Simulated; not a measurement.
# Hf2Ge: one candidate structure, part 2 of 3

Where does Hf2Ge go from the start given, structure listed in a database for this formula (I4/mcm, No. 140)?

DFT PBE, scalar-relativistic, plane waves, PAW.

### Step 3. Relaxing cell and atoms

The input, input.yaml:

```yaml
crystal:
  lattice:
    - [-3.2902735919, 3.2902735919, 2.6464727123]
    - [3.2902735919, -3.2902735919, 2.6464727123]
    - [3.2902735919, 3.2902735919, -2.6464727123]
  atoms:
    - { symbol: Hf, position: [0.34423915, 0.15576085, 0.5] }
    - { symbol: Hf, position: [0.84423915, 0.34423915, 0.1884783] }
    - { symbol: Hf, position: [0.65576085, 0.84423915, 0.5] }
    - { symbol: Hf, position: [0.15576085, 0.65576085, 0.8115217] }
    - { symbol: Ge, position: [0.25, 0.25, 0.0] }
    - { symbol: Ge, position: [0.75, 0.75, 0.0] }
basis:
  ecutwfc: 420
kpoints:
  mp_grid: { grid: [10, 10, 10] }
hamiltonian:
  xc: pbe
scf:
  occupations: { method: gaussian, width: 0.1 }
output:
  forces: true
  stress: true
  eigenvalues: true
relax:
  adjacent_minimum: "off"
  f_tol: 0.01
  max_steps: 80
  cell: { stress_tol: 0.05 }
```

Started as:

```
$ dft run input.yaml --threads 1 --pin off --max-ram 2560MiB --backend cpu --events-out ev --progress --plain --runs-dir out
```

Output:

```text
Warning: RAYON_NUM_THREADS=1 ignored (pool sized by the plan → 1); use --threads N
Engine: dft, aarch64-unknown-linux-gnu
Pseudopotentials: kind: paw
Pseudopotential: Hf, paw, valence charge 26, recommended cutoff 420 eV (normal), Hf.paw
Pseudopotential: Ge, paw, valence charge 14, recommended cutoff 420 eV (normal), Ge.paw
Functional definition: PBE
  parameter kappa = 0.804
  parameter beta = 0.06672455060314922
  exchange = pbe_x(kappa = kappa, mu = beta*pi^2/3)
  correlation = pbe_c(beta = beta)
Crystal: 6 atoms, lattice volume = 114.602 Å³
Basis set: ecut = 420 eV, 2209 PW (Γ), exchange–correlation on 72×72×72 points (8 copies of the dense FFT grid, shifted against one another)
Bands: 80, of which v1, the nominal top of the filled ones, is band 66 counted from 1 (65 counted from 0)
Symmetry: 16 space group operations
Space group: I4/mcm (ITA 140), of the structure as read, at distance tolerance 4.9e-5 Å
k-points: 102 of 1000
Non-local potential: Hf, projectors of the file, l = 0: 3, l = 1: 2, l = 2: 2, l = 3: 3
Non-local potential: Ge, projectors of the file, l = 0: 2, l = 1: 2, l = 2: 3, l = 3: 1
PAW form: soft (Blöchl's): semilocal exchange-correlation on the pseudo side does not see the compensation charge
PAW one-centre angular grid: Hf, 590 points (default); XC on 64 Gauss nodes
PAW one-centre angular grid: Ge, 590 points (default); XC on 64 Gauss nodes
Initial density: superposition of atomic densities (neutral atoms: chi_scale 0, normalization atom), corrected by the library's trained network
Initial wavefunctions: pseudopotential atomic-orbital guess
Functional: x = pbe(κ = 0.804, μ = 0.2195149727645171), c = pbe(β = 0.06672455060314922)
SCF iter   1: F=—  HF=-71479.301871 eV  |F-HF|=—  |Δ(HF+E_count)|=         —  Δρ=3.70e-3  dr2=1.78e-2  ethr=1.77e-3  ⟨swp⟩=5.0  Hψ=23890  notcnv=0  defer=140
preconditioner: auto → Kerker (q_TF=auto, 2.793 Å⁻¹)  [metal: Δε(μ)=0.005 eV  Ē_g=19.045 eV  σ=0.100 eV  W_gap=0.03  n_scr=46 (ndim 8)  ℏωp=38.6 eV  f_vac=0.000  D(μ)=2.52/eV (n_scr^D=16)]
SCF iter   2: F=—  HF=-71479.300638 eV  |F-HF|=—  |Δ(HF+E_count)|=   1.23e-3  Δρ=2.28e-3  dr2=7.65e-3  ethr=1.35e-5  ⟨swp⟩=2.0  Hψ=10520  notcnv=0  defer=203
SCF iter   3: F=—  HF=-71479.299512 eV  |F-HF|=—  |Δ(HF+E_count)|=   1.13e-3  Δρ=5.23e-4  dr2=3.74e-4  ethr=5.80e-6  ⟨swp⟩=3.0  Hψ=14188  notcnv=0  defer=203
SCF iter   4: F=—  HF=-71479.299328 eV  |F-HF|=—  |Δ(HF+E_count)|=   1.85e-4  Δρ=2.30e-4  dr2=5.92e-5  ethr=2.83e-7  ⟨swp⟩=2.0  Hψ=13319  notcnv=0  defer=203
SCF iter   5: F=—  HF=-71479.299239 eV  |F-HF|=—  |Δ(HF+E_count)|=   8.89e-5  Δρ=7.86e-5  dr2=7.59e-6  ethr=4.49e-8  ⟨swp⟩=2.0  Hψ=13752  notcnv=0  defer=203
SCF iter   6: F=—  HF=-71479.299234 eV  |F-HF|=—  |Δ(HF+E_count)|=   4.09e-6  Δρ=4.37e-5  dr2=2.17e-6  ethr=5.75e-9  ⟨swp⟩=2.0  Hψ=13177  notcnv=0  defer=203
SCF iter   7: F=—  HF=-71479.299234 eV  |F-HF|=—  |Δ(HF+E_count)|=   2.36e-7  Δρ=1.15e-5  dr2=1.43e-7  ethr=1.64e-9  ⟨swp⟩=2.2  Hψ=13731  notcnv=0  defer=203
SCF iter   8: F=-71479.299234 eV  HF=-71479.299234 eV  |F-HF|=1.22e-8  |Δ(HF+E_count)|=   9.72e-9  Δρ=3.25e-6  dr2=9.82e-9  ethr=7.58e-11  ⟨swp⟩=9.7  Hψ=37289  notcnv=0
SCF 1 converged in 8 iterations: F = -71479.299234 eV  dr2 = 9.82e-9
relax step   1: F+E_penalty+E_count = -71479.29923426 eV  Δ(F+E_penalty+E_count) = +0.000e0 eV  max|allowed force component| = 4.802e-2 eV/Å  Δτ_max = 0.0000 Å  P = +2.746 GPa  Ω = 114.602 Å³  (8 SCF iters, dr2 threshold 1.00e-7 eV, accepted)
Crystal: 6 atoms, lattice volume = 121.040 Å³
Basis set: ecut = 420 eV, 2369 PW (Γ), exchange–correlation on 72×72×72 points (8 copies of the dense FFT grid, shifted against one another)
Initial density: handed on by an earlier stage of this run
Initial wavefunctions: those handed on with the density
iter 1 solved again at ethr=1.71e-5 eV; its pass at ethr=3.10e-3 eV (dr2=2.26e-2 eV) is discarded
SCF iter   1: F=—  HF=-71479.267278 eV  |F-HF|=—  |Δ(HF+E_count)|=         —  Δρ=3.01e-3  dr2=2.25e-2  ethr=1.71e-5  ⟨swp⟩=2.0  Hψ=39349  notcnv=0
preconditioner: auto → Kerker (q_TF=auto, 2.768 Å⁻¹)  [metal: Δε(μ)=0.016 eV  Ē_g=18.976 eV  σ=0.100 eV  W_gap=0.09  n_scr=46 (ndim 8)  ℏωp=37.6 eV  f_vac=0.000  D(μ)=2.36/eV (n_scr^D=16)]
SCF iter   2: F=—  HF=-71479.262875 eV  |F-HF|=—  |Δ(HF+E_count)|=   4.40e-3  Δρ=1.75e-3  dr2=8.47e-3  ethr=1.71e-5  ⟨swp⟩=2.0  Hψ=11314  notcnv=0
SCF iter   3: F=—  HF=-71479.260612 eV  |F-HF|=—  |Δ(HF+E_count)|=   2.26e-3  Δρ=5.17e-4  dr2=5.34e-4  ethr=6.41e-6  ⟨swp⟩=2.0  Hψ=13259  notcnv=0
SCF iter   4: F=—  HF=-71479.260285 eV  |F-HF|=—  |Δ(HF+E_count)|=   3.27e-4  Δρ=1.62e-4  dr2=1.88e-5  ethr=4.05e-7  ⟨swp⟩=2.0  Hψ=13338  notcnv=0
SCF iter   5: F=—  HF=-71479.260297 eV  |F-HF|=—  |Δ(HF+E_count)|=   1.23e-5  Δρ=8.99e-5  dr2=7.91e-6  ethr=1.43e-8  ⟨swp⟩=2.0  Hψ=14903  notcnv=0
SCF iter   6: F=—  HF=-71479.260288 eV  |F-HF|=—  |Δ(HF+E_count)|=   9.39e-6  Δρ=3.35e-5  dr2=1.86e-6  ethr=5.99e-9  ⟨swp⟩=2.0  Hψ=14890  notcnv=0
SCF iter   7: F=-71479.260287 eV  HF=-71479.260287 eV  |F-HF|=3.83e-7  |Δ(HF+E_count)|=   7.04e-7  Δρ=1.54e-5  dr2=2.09e-7  ethr=4.55e-10  ⟨swp⟩=6.8  Hψ=35501  notcnv=0
SCF 2 converged in 7 iterations: F = -71479.260287 eV  dr2 = 2.09e-7
relax step   2: F+E_penalty+E_count = -71479.26028654 eV  Δ(F+E_penalty+E_count) = +3.895e-2 eV  max|allowed force component| = 5.576e-3 eV/Å  Δτ_max = 0.0073 Å  P = -4.266 GPa  Ω = 121.040 Å³  energy of the carried Pulay correction = -1.660e-3 eV  (7 SCF iters, dr2 threshold 6.00e-7 eV, rejected (line search))
Crystal: 6 atoms, lattice volume = 117.021 Å³
Basis set: ecut = 420 eV, 2265 PW (Γ), exchange–correlation on 72×72×72 points (8 copies of the dense FFT grid, shifted against one another)
iter 1 solved again at ethr=7.79e-6 eV; its pass at ethr=3.10e-3 eV (dr2=1.03e-2 eV) is discarded
SCF iter   1: F=—  HF=-71479.323497 eV  |F-HF|=—  |Δ(HF+E_count)|=         —  Δρ=1.90e-3  dr2=1.03e-2  ethr=7.79e-6  ⟨swp⟩=1.9  Hψ=33584  notcnv=0
preconditioner: auto → Kerker (q_TF=auto, 2.784 Å⁻¹)  [metal: Δε(μ)=0.002 eV  Ē_g=18.964 eV  σ=0.100 eV  W_gap=0.01  n_scr=46 (ndim 8)  ℏωp=38.2 eV  f_vac=0.000  D(μ)=2.26/eV (n_scr^D=12)]
SCF iter   2: F=—  HF=-71479.321624 eV  |F-HF|=—  |Δ(HF+E_count)|=   1.87e-3  Δρ=1.10e-3  dr2=3.99e-3  ethr=7.79e-6  ⟨swp⟩=2.0  Hψ=9282  notcnv=0
SCF iter   3: F=—  HF=-71479.320653 eV  |F-HF|=—  |Δ(HF+E_count)|=   9.71e-4  Δρ=4.27e-4  dr2=3.90e-4  ethr=3.02e-6  ⟨swp⟩=2.0  Hψ=13252  notcnv=0
SCF iter   4: F=—  HF=-71479.320423 eV  |F-HF|=—  |Δ(HF+E_count)|=   2.30e-4  Δρ=1.28e-4  dr2=1.86e-5  ethr=2.96e-7  ⟨swp⟩=2.0  Hψ=13265  notcnv=0
SCF iter   5: F=—  HF=-71479.320348 eV  |F-HF|=—  |Δ(HF+E_count)|=   7.43e-5  Δρ=5.78e-5  dr2=5.67e-6  ethr=1.41e-8  ⟨swp⟩=2.0  Hψ=14891  notcnv=0
SCF iter   6: F=—  HF=-71479.320346 eV  |F-HF|=—  |Δ(HF+E_count)|=   2.03e-6  Δρ=2.47e-5  dr2=1.04e-6  ethr=4.30e-9  ⟨swp⟩=2.0  Hψ=14889  notcnv=0
SCF iter   7: F=—  HF=-71479.320346 eV  |F-HF|=—  |Δ(HF+E_count)|=   6.32e-7  Δρ=5.20e-6  dr2=5.26e-8  ethr=7.87e-10  ⟨swp⟩=2.0  Hψ=12239  notcnv=0
SCF iter   8: F=—  HF=-71479.320346 eV  |F-HF|=—  |Δ(HF+E_count)|=   3.06e-8  Δρ=2.18e-6  dr2=9.01e-9  ethr=3.99e-11  ⟨swp⟩=2.0  Hψ=14894  notcnv=0
SCF iter   9: F=—  HF=-71479.320346 eV  |F-HF|=—  |Δ(HF+E_count)|=   1.10e-8  Δρ=5.46e-7  dr2=3.82e-10  ethr=6.82e-12  ⟨swp⟩=2.0  Hψ=13873  notcnv=0
SCF iter  10: F=-71479.320346 eV  HF=-71479.320346 eV  |F-HF|=2.91e-11  |Δ(HF+E_count)|=  7.28e-11  Δρ=1.10e-7  dr2=1.24e-11  ethr=1.00e-12  ⟨swp⟩=5.1  Hψ=33696  notcnv=0
SCF 3 converged in 10 iterations: F = -71479.320346 eV  dr2 = 1.24e-11
relax step   3: F+E_penalty+E_count = -71479.32034566 eV  Δ(F+E_penalty+E_count) = -2.111e-2 eV  max|allowed force component| = 2.426e-2 eV/Å  Δτ_max = 0.0076 Å  P = -0.123 GPa  Ω = 117.021 Å³  energy of the carried Pulay correction = -6.346e-4 eV  (10 SCF iters, accepted)
[... 9 lines left out ...]
relax step   4: F+E_penalty+E_count = -71479.32053088 eV  Δ(F+E_penalty+E_count) = -1.852e-4 eV  max|allowed force component| = 1.272e-2 eV/Å  Δτ_max = 0.0034 Å  P = -0.037 GPa  Ω = 116.945 Å³  energy of the carried Pulay correction = -6.148e-4 eV  (5 SCF iters, dr2 threshold 5.25e-8 eV, accepted)
[... 11 lines left out ...]
relax step   5: F+E_penalty+E_count = -71479.32058502 eV  Δ(F+E_penalty+E_count) = -5.414e-5 eV  max|allowed force component| = 1.294e-4 eV/Å  Δτ_max = 0.0011 Å  P = -0.001 GPa  Ω = 116.913 Å³  energy of the carried Pulay correction = -6.065e-4 eV  (6 SCF iters, dr2 threshold 1.01e-8 eV, accepted)
Basis set: ecut = 420 eV, 2249 PW (Γ), exchange–correlation on 80×80×80 points (8 copies of the dense FFT grid, shifted against one another)
Initial wavefunctions: pseudopotential atomic-orbital guess (no wavefunctions were taken with the density)
iter 1 solved again at ethr=1.83e-8 eV; its pass at ethr=3.10e-3 eV (dr2=2.41e-5 eV) is discarded
SCF iter   1: F=—  HF=-71479.320582 eV  |F-HF|=—  |Δ(HF+E_count)|=         —  Δρ=4.46e-4  dr2=4.88e-6  ethr=1.83e-8  ⟨swp⟩=3.7  Hψ=49804  notcnv=0
preconditioner: auto → Kerker (q_TF=auto, 2.784 Å⁻¹)  [metal: Δε(μ)=0.016 eV  Ē_g=18.995 eV  σ=0.100 eV  W_gap=0.09  n_scr=46 (ndim 8)  ℏωp=38.2 eV  f_vac=0.000  D(μ)=2.34/eV (n_scr^D=16)]
SCF iter   2: F=—  HF=-71479.321027 eV  |F-HF|=—  |Δ(HF+E_count)|=   4.45e-4  Δρ=2.27e-4  dr2=1.38e-6  ethr=3.69e-9  ⟨swp⟩=2.0  Hψ=11387  notcnv=0
SCF iter   3: F=—  HF=-71479.321167 eV  |F-HF|=—  |Δ(HF+E_count)|=   1.40e-4  Δρ=6.43e-5  dr2=1.08e-7  ethr=1.04e-9  ⟨swp⟩=2.0  Hψ=12162  notcnv=0
SCF iter   4: F=—  HF=-71479.321179 eV  |F-HF|=—  |Δ(HF+E_count)|=   1.21e-5  Δρ=1.50e-6  dr2=1.30e-9  ethr=8.15e-11  ⟨swp⟩=2.2  Hψ=14158  notcnv=0
SCF iter   5: F=—  HF=-71479.321179 eV  |F-HF|=—  |Δ(HF+E_count)|=  8.88e-10  Δρ=7.06e-7  dr2=2.77e-10  ethr=1.00e-12  ⟨swp⟩=2.2  Hψ=15132  notcnv=0
SCF iter   6: F=—  HF=-71479.321179 eV  |F-HF|=—  |Δ(HF+E_count)|=  4.66e-10  Δρ=2.42e-7  dr2=3.32e-11  ethr=1.00e-12  ⟨swp⟩=5.7  Hψ=35191  notcnv=0
SCF iter   7: F=-71479.321179 eV  HF=-71479.321179 eV  |F-HF|=1.46e-11  |Δ(HF+E_count)|=  1.46e-11  Δρ=4.52e-8  dr2=2.94e-12  ethr=1.00e-12  ⟨swp⟩=4.9  Hψ=30914  notcnv=0
SCF 6 converged in 7 iterations: F = -71479.321179 eV  dr2 = 2.94e-12
relax step   6: F+E_penalty+E_count = -71479.32117934 eV  Δ(F+E_penalty+E_count) = -5.943e-4 eV  max|allowed force component| = 2.125e-4 eV/Å  Δτ_max = 0.0000 Å  P = -0.001 GPa  Ω = 116.913 Å³  stress off target by 1.38e-3 GPa  SCF on the basis re-selected at this cell (its energy is not comparable with the rows above)  (7 SCF iters)
basis re-selected at this cell: Δ(F+E_penalty+E_count) = -5.943e-4 eV, ΔP = -0.000 GPa vs the last step (what re-selecting the basis moved, of the pressure what is left beyond the Pulay correction that the steps carried, after the strain that the cell walked since its last selection, with what the two solves' SCF thresholds leave and, on support functions, any second-order correction that the steps lacked; it is no measure of the basis error at this ecutwfc). The dense FFT grid was sized anew with the basis: this SCF ran on 40×40×40 points, the steps before it on 36×36×36, so part of this shift can come from that change (see relax.cell in the input reference). This SCF's stress stands 1.38e-3 GPa from its target on what of the cell is left free (relax.cell.stress_tol is 5.00e-2 GPa) and its largest allowed force component is 2.12e-4 eV/Å (relax.f_tol is 1.00e-2 eV/Å): within both
SCF converged after 7 iterations
Free energy (F): -71479.321179 eV
Harris-Foulkes:  -71479.321179 eV  (|F-HF|=1.46e-11)
Internal energy: -71479.309500 eV  (E = F + TS)
E sigma→0 (E₀):  -71479.315340 eV
Entropy (-TS):   -0.011679 eV (-1.947 meV/atom)
Fermi energy:    18.605948 eV
--- Per-component energies (eV) ---
  E_band       = 27.973328
  E_kinetic    = 1917.363183
  E_local      = -24125.095927  (includes V_loc(G=0)·N_el)
  E_nonlocal   = -4140.081607
  E_hartree    = 11252.001162
  E_xc         = -1353.094750
  E_vxc        = -1196.740226  (∫ρ·V_xc dr)
  E_paw        = -31748.890708  (= ΣΔE_a)
  E_vpaw       = 5068.524808  (= ΣTr[D̂ρ^β])
  E_aug_tail   = 0.000580  (compensation charges beyond the density's cutoff)
  E_ewald      = -23281.511433
  E_smearing   = -0.011679  (= −TS)
  E_closure    = 0.000000  (closes the sum)
  Σ components = -71479.321179   (vs F -71479.321179, Δ=0.00e0)
--- Forces (eV/Å), atoms counted from 1 ---
  atom   1  Hf    -0.00021247     0.00021247     0.00000000
  atom   2  Hf     0.00021247     0.00021247     0.00000000
  atom   3  Hf     0.00021247    -0.00021247     0.00000000
  atom   4  Hf    -0.00021247    -0.00021247     0.00000000
  atom   5  Ge     0.00000000     0.00000000     0.00000000
  atom   6  Ge     0.00000000     0.00000000     0.00000000
  max |Σ_I F_I| component: 6.94e-18 eV/Å
--- Stress (GPa, compression-positive) ---
       -0.001377       0.000000       0.000000
        0.000000      -0.001377       0.000000
        0.000000       0.000000      -0.001258
  P = ⅓ Tr σ = -0.0013 GPa (-0.013 kbar)
--- Band table (eV; the first three rows and the last of 102) ---
  k-point 0: bands = ["-43.0515", "-43.0249", "-42.9915", "-42.9915", "-11.9121", "-11.9006", "-11.8317", "-11.8317", "-11.7700", "-11.7700", "-11.7292", "-11.7092", "-11.6872", "-11.4308", "-11.3575", "-11.3575", "-5.5561", "-5.4498", "-5.4498", "-5.3484", "-5.3484", "-5.3231", "-5.3148", "-5.3117", "-5.3051", "-5.2949", "6.9125", "6.9811", "6.9863", "6.9863", "6.9868", "6.9868", "6.9869", "6.9880", "6.9901", "6.9920", "6.9960", "6.9980", "6.9980", "7.0028", "7.0038", "7.0069", "7.0102", "7.0104", "7.0104", "7.0115", "7.0146", "7.0214", "7.0214", "7.0303", "7.0460", "7.0460", "7.0486", "7.0486", "7.3905", "11.6856", "14.4987", "14.9164", "15.3175", "15.3175", "16.9932", "16.9932", "17.3738", "17.3738", "17.5307", "17.6917", "20.3708", "20.5228", "20.6904", "20.9941", "20.9941", "21.4999", "21.4999", "22.1877", "22.7624", "22.7873", "23.6284", "23.9038", "24.9729", "25.2014"]
  k-point 1: bands = ["-43.0506", "-43.0246", "-42.9926", "-42.9915", "-11.9100", "-11.9068", "-11.8314", "-11.8182", "-11.7906", "-11.7703", "-11.7261", "-11.7125", "-11.6637", "-11.4335", "-11.3684", "-11.3577", "-5.5561", "-5.4501", "-5.4488", "-5.3484", "-5.3482", "-5.3229", "-5.3145", "-5.3122", "-5.3053", "-5.2947", "6.9222", "6.9813", "6.9835", "6.9837", "6.9862", "6.9865", "6.9887", "6.9900", "6.9913", "6.9942", "6.9954", "6.9967", "6.9984", "7.0037", "7.0038", "7.0054", "7.0086", "7.0107", "7.0124", "7.0125", "7.0153", "7.0208", "7.0212", "7.0305", "7.0449", "7.0459", "7.0476", "7.0486", "7.4390", "11.7161", "14.3860", "14.4185", "15.4362", "15.7469", "16.9428", "17.0192", "17.1906", "17.3836", "17.5557", "17.7663", "20.4146", "20.4492", "20.5453", "20.8382", "20.8889", "21.4542", "21.9264", "22.3343", "22.7145", "23.0128", "23.6705", "23.9092", "24.7516", "24.8910"]
  k-point 2: bands = ["-43.0482", "-43.0239", "-42.9957", "-42.9915", "-11.9189", "-11.8969", "-11.8289", "-11.8245", "-11.7940", "-11.7712", "-11.7298", "-11.7108", "-11.6210", "-11.4416", "-11.3972", "-11.3582", "-5.5560", "-5.4509", "-5.4462", "-5.3485", "-5.3477", "-5.3224", "-5.3138", "-5.3137", "-5.3060", "-5.2942", "6.9421", "6.9786", "6.9787", "6.9850", "6.9861", "6.9868", "6.9896", "6.9901", "6.9934", "6.9955", "6.9956", "6.9969", "6.9993", "7.0036", "7.0037", "7.0038", "7.0070", "7.0100", "7.0141", "7.0156", "7.0178", "7.0193", "7.0208", "7.0304", "7.0418", "7.0447", "7.0459", "7.0487", "7.5797", "11.7990", "13.7622", "14.1733", "15.6633", "16.0721", "16.8046", "17.0934", "17.1879", "17.3848", "17.6224", "17.6340", "20.2809", "20.4483", "20.5381", "20.6153", "20.6650", "21.5607", "22.5781", "22.5866", "22.6586", "23.2619", "23.6238", "23.9101", "24.3875", "24.5610"]
  k-point 101: bands = ["-43.0248", "-43.0151", "-43.0098", "-43.0098", "-11.9737", "-11.9148", "-11.8947", "-11.7758", "-11.7758", "-11.7098", "-11.6687", "-11.6514", "-11.5084", "-11.5084", "-11.4666", "-11.4666", "-5.5555", "-5.4422", "-5.4422", "-5.3467", "-5.3467", "-5.3242", "-5.3191", "-5.3109", "-5.3090", "-5.2910", "6.9634", "6.9813", "6.9833", "6.9833", "6.9836", "6.9894", "6.9894", "6.9899", "6.9949", "6.9972", "7.0003", "7.0003", "7.0071", "7.0071", "7.0073", "7.0073", "7.0109", "7.0125", "7.0196", "7.0201", "7.0231", "7.0249", "7.0249", "7.0263", "7.0275", "7.0301", "7.0301", "7.0359", "8.5718", "12.4618", "12.9233", "13.5367", "13.5367", "16.2011", "16.5519", "16.5519", "17.7068", "18.0834", "18.6303", "18.9146", "18.9933", "18.9933", "20.1437", "20.1910", "20.4451", "20.4451", "22.6809", "22.8217", "23.3117", "23.3117", "23.4371", "23.4371", "23.7374", "23.8913"]
--- Relaxed structure (5 steps of the walk, 4 accepted, 1 SCFs on fresh bases) ---
  F+E_penalty+E_count = -71479.32117934 eV   max|allowed force component| = 2.125e-4 eV/Å   (the final SCF, on the basis selected at the relaxed cell)
  cell:  # Å, volume = 116.9126 Å³
    - [-3.3198681428261656, 3.3198681428261656, 2.651915885056415]
    - [3.3198681428261656, -3.3198681428261656, 2.651915885056415]
    - [3.3198681428261656, 3.3198681428261656, -2.651915885056415]
  atoms:
    - { symbol: Hf, position: [0.3448051261954562, 0.1551948738045438, 0.5] }
    - { symbol: Hf, position: [0.8448051261954562, 0.3448051261954562, 0.18961025239091242] }
    - { symbol: Hf, position: [0.6551948738045438, 0.8448051261954562, 0.5] }
    - { symbol: Hf, position: [0.15519487380454372, 0.6551948738045438, 0.8103897476090877] }
    - { symbol: Ge, position: [0.24999999999999997, 0.24999999999999997, 5.217357741905638e-20] }
    - { symbol: Ge, position: [0.7499999999999999, 0.7499999999999999, 5.217357741905638e-20] }
```

Run time: 6.2 min. Hardware: 1 thread of Arm Neoverse V2, shared host; peak memory 0.89 GiB.

Step by step:

```
step  energy from step 1 (eV/cell)  largest force component (eV/Å)  pressure (GPa)  volume (Å³)
   1                        0.0000                          0.0480            2.75       114.60
   2                        0.0389                          0.0056           -4.27       121.04
   3                       -0.0211                          0.0243           -0.12       117.02
   4                       -0.0213                          0.0127           -0.04       116.94
   5                       -0.0214                          0.0001            0.00       116.91
   6                       -0.0219                          0.0002            0.00       116.91
```

Step 1 is the start. Step 6 repeats the geometry before it on a plane-wave basis chosen anew for that cell, so its energy need not be comparable with the rows above. Step 2 was tried and not accepted.

Lengths and angles in the start's conventional setting:

|  | before | after | change |
| --- | --- | --- | --- |
| a (Å) | 6.581 | 6.640 | +0.9 % |
| b (Å) | 6.581 | 6.640 | +0.9 % |
| c (Å) | 5.293 | 5.304 | +0.2 % |
| volume (Å³/atom) | 19.10 | 19.49 | +2.0 % |
| shortest distance (Å) | 2.646 | 2.652 | +0.2 % |
| space group (0.01 Å) | I4/mcm | I4/mcm | same |

Forces and stress were held to the start's 16 operations: a distortion of lower symmetry was not tested.

(Continued in part 3 of 3.)
